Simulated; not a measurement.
# SrYN: a trial structure relaxed

Aim: relax a trial structure of SrYN and see where it ends.

Program: an electronic-structure code. Level of theory: DFT PBE, scalar-relativistic, plane waves, PAW. These are calculated values, not measurements.

## 1. The system as given

The structure is tetragonal, space group P4/nmm (No. 129). The conventional cell has a = 3.812 Å, b = 3.812 Å, c = 8.024 Å, α = 90.00°, β = 90.00°, γ = 90.00°. Sr (site symmetry 4mm) is surrounded by 5 N at 2.58 to 2.70 Å. Y (site symmetry 4mm) has 1 N at 1.97 Å as nearest neighbours. N (site symmetry 4mm) has 1 Y at 1.97 Å and 5 Sr at 2.58 to 2.70 Å as nearest neighbours.

As a file:

```
Sr Y N
1.0
     3.81169    0.00000    0.00000
     0.00000    3.81169    0.00000
     0.00000    0.00000    8.02356
Sr Y N
2 2 2
Cartesian
  1.9058 0.0000 5.2090
  0.0000 1.9058 2.8145
  0.0000 1.9058 7.3712
  1.9058 0.0000 0.6524
  0.0000 1.9058 5.3986
  1.9058 0.0000 2.6250
```

The cell is invented: species swapped into a database cell of CaGaN (P4/nmm, No. 129), with Sr on the Ca sites and Y on the Ga sites. Its size is a rough estimate.

## 2. A first look at the guess

File input.yaml:

```yaml
crystal:
  lattice:
    - [3.81169356, 0.0, 0.0]
    - [0.0, 3.81169356, 0.0]
    - [0.0, 0.0, 8.02355775]
  atoms:
    - { symbol: Sr, position: [0.5, 0.0, 0.64921439] }
    - { symbol: Sr, position: [0.0, 0.5, 0.35078561] }
    - { symbol: "Y", position: [0.0, 0.5, 0.91868943] }
    - { symbol: "Y", position: [0.5, 0.0, 0.08131057] }
    - { symbol: "N", position: [0.0, 0.5, 0.67284024] }
    - { symbol: "N", position: [0.5, 0.0, 0.32715976] }
basis:
  ecutwfc: 420
kpoints:
  mp_grid: { grid: [4, 4, 2] }
hamiltonian:
  xc: pbe
scf:
  occupations: { method: gaussian, width: 0.1 }
  lower_state_search: "off"
output:
  forces: true
  stress: true
  eigenvalues: true
```

On the command line:

```bash
$ dft run input.yaml --threads 1 --pin off --max-ram 2048MiB --backend cpu --events-out ev --progress --plain --runs-dir out
```

Log (excerpt; [...] marks lines left out):

```text
[...]
SCF converged after 7 iterations
Free energy (F): -15555.020101 eV
[...]
E sigma→0 (E₀):  -15555.016272 eV
Entropy (-TS):   -0.007657 eV (-1.276 meV/atom)
Fermi energy:    11.499429 eV
[...]
--- Forces (eV/Å), atoms counted from 1 ---
  atom   1  Sr     0.00000000     0.00000000    -0.67576350
  atom   2  Sr     0.00000000     0.00000000     0.67576350
  atom   3  Y     -0.00000000     0.00000000    -0.74321119
  atom   4  Y     -0.00000000     0.00000000     0.74321119
  atom   5  N     -0.00000000     0.00000000    -1.19218221
  atom   6  N     -0.00000000     0.00000000     1.19218221
[...]
--- Stress (GPa, compression-positive) ---
       15.658290       0.000000       0.000000
        0.000000      15.658290       0.000000
        0.000000       0.000000      19.783966
  P = ⅓ Tr σ = 17.0335 GPa (170.335 kbar)
--- Band table (eV; the first three rows and the last of 12) ---
[...]
```

It took 4.9 s on 1 thread of Intel Xeon Platinum 8259CL at 2.50GHz (Skylake/Cascade Lake), shared host; peak memory 0.4 GiB.

The probe gives pressure 17.0 GPa, largest force 1.19 eV/Å, gap on this mesh none (metal). A guess like this is first relaxed loosely on the coarse mesh.

## 3. Spin check on a coarse mesh

Edit input.yaml of step 2 so:

```diff
@@ -10,4 +10,4 @@
     - { symbol: "Y", position: [0.5, 0.0, 0.08131057] }
-    - { symbol: "N", position: [0.0, 0.5, 0.67284024] }
-    - { symbol: "N", position: [0.5, 0.0, 0.32715976] }
+    - { symbol: "N", position: [0.0, 0.5, 0.67284024], spin: 1.0 }
+    - { symbol: "N", position: [0.5, 0.0, 0.32715976], spin: 1.0 }
 basis:
@@ -25 +25,4 @@
   eigenvalues: true
+  populations: true
+magnetization:
+  spin_polarized: true
```

On the command line:

```bash
$ dft run input.yaml --threads 1 --pin off --max-ram 2048MiB --backend cpu --events-out ev --progress --plain --runs-dir out
```

Log (excerpt; [...] marks lines left out):

```text
[...]
SCF converged after 17 iterations
Magnetization: 0.0000 μB (26.0000 up, 26.0000 down)
Absolute magnetization: 0.0000 μB (∫|ρ↑−ρ↓|, with the PAW one-centre terms)
Spin contamination: 0.0000 ħ² per cell (⟨S²⟩ above its minimum at these occupations)
[...]
        0.000000       0.000000      19.783782
  P = ⅓ Tr σ = 17.0334 GPa (170.334 kbar)
--- Band table (eV; the first three rows and the last of 24) ---
[...]
--- Löwdin populations: 6 sites ---
  site symbol       q [e]    m [muB]
     0     Sr      8.3861     0.0000
     1     Sr      8.3861     0.0000
     2      Y     11.1742     0.0000
     3      Y     11.1742     0.0000
     4      N      6.1135    -0.0000
     5      N      6.1135    -0.0000
  spilling = 0.012546 (of n_electrons = 52.000000)
```

Run time: 15 s. Hardware: 1 thread of Intel Xeon Platinum 8259CL at 2.50GHz (Skylake/Cascade Lake), shared host; peak memory 0.44 GiB.

Per atom:

| atom | Löwdin electrons |
| --- | --- |
| Sr1 | 8.39 |
| Sr2 | 8.39 |
| Y3 | 11.17 |
| Y4 | 11.17 |
| N5 | 6.11 |
| N6 | 6.11 |

The Löwdin counts miss 0.65 of the 52 electrons, which the atomic orbitals do not span, so they are no charges.

The same cell is solved with trial moments on N. The largest site moment that stays is 0.00 μB and the cell's total 0.00 μB. The workflow keeps spin only above 0.25 μB on a site, so the next run goes without spin.

(Continued in part 2 of 3.)
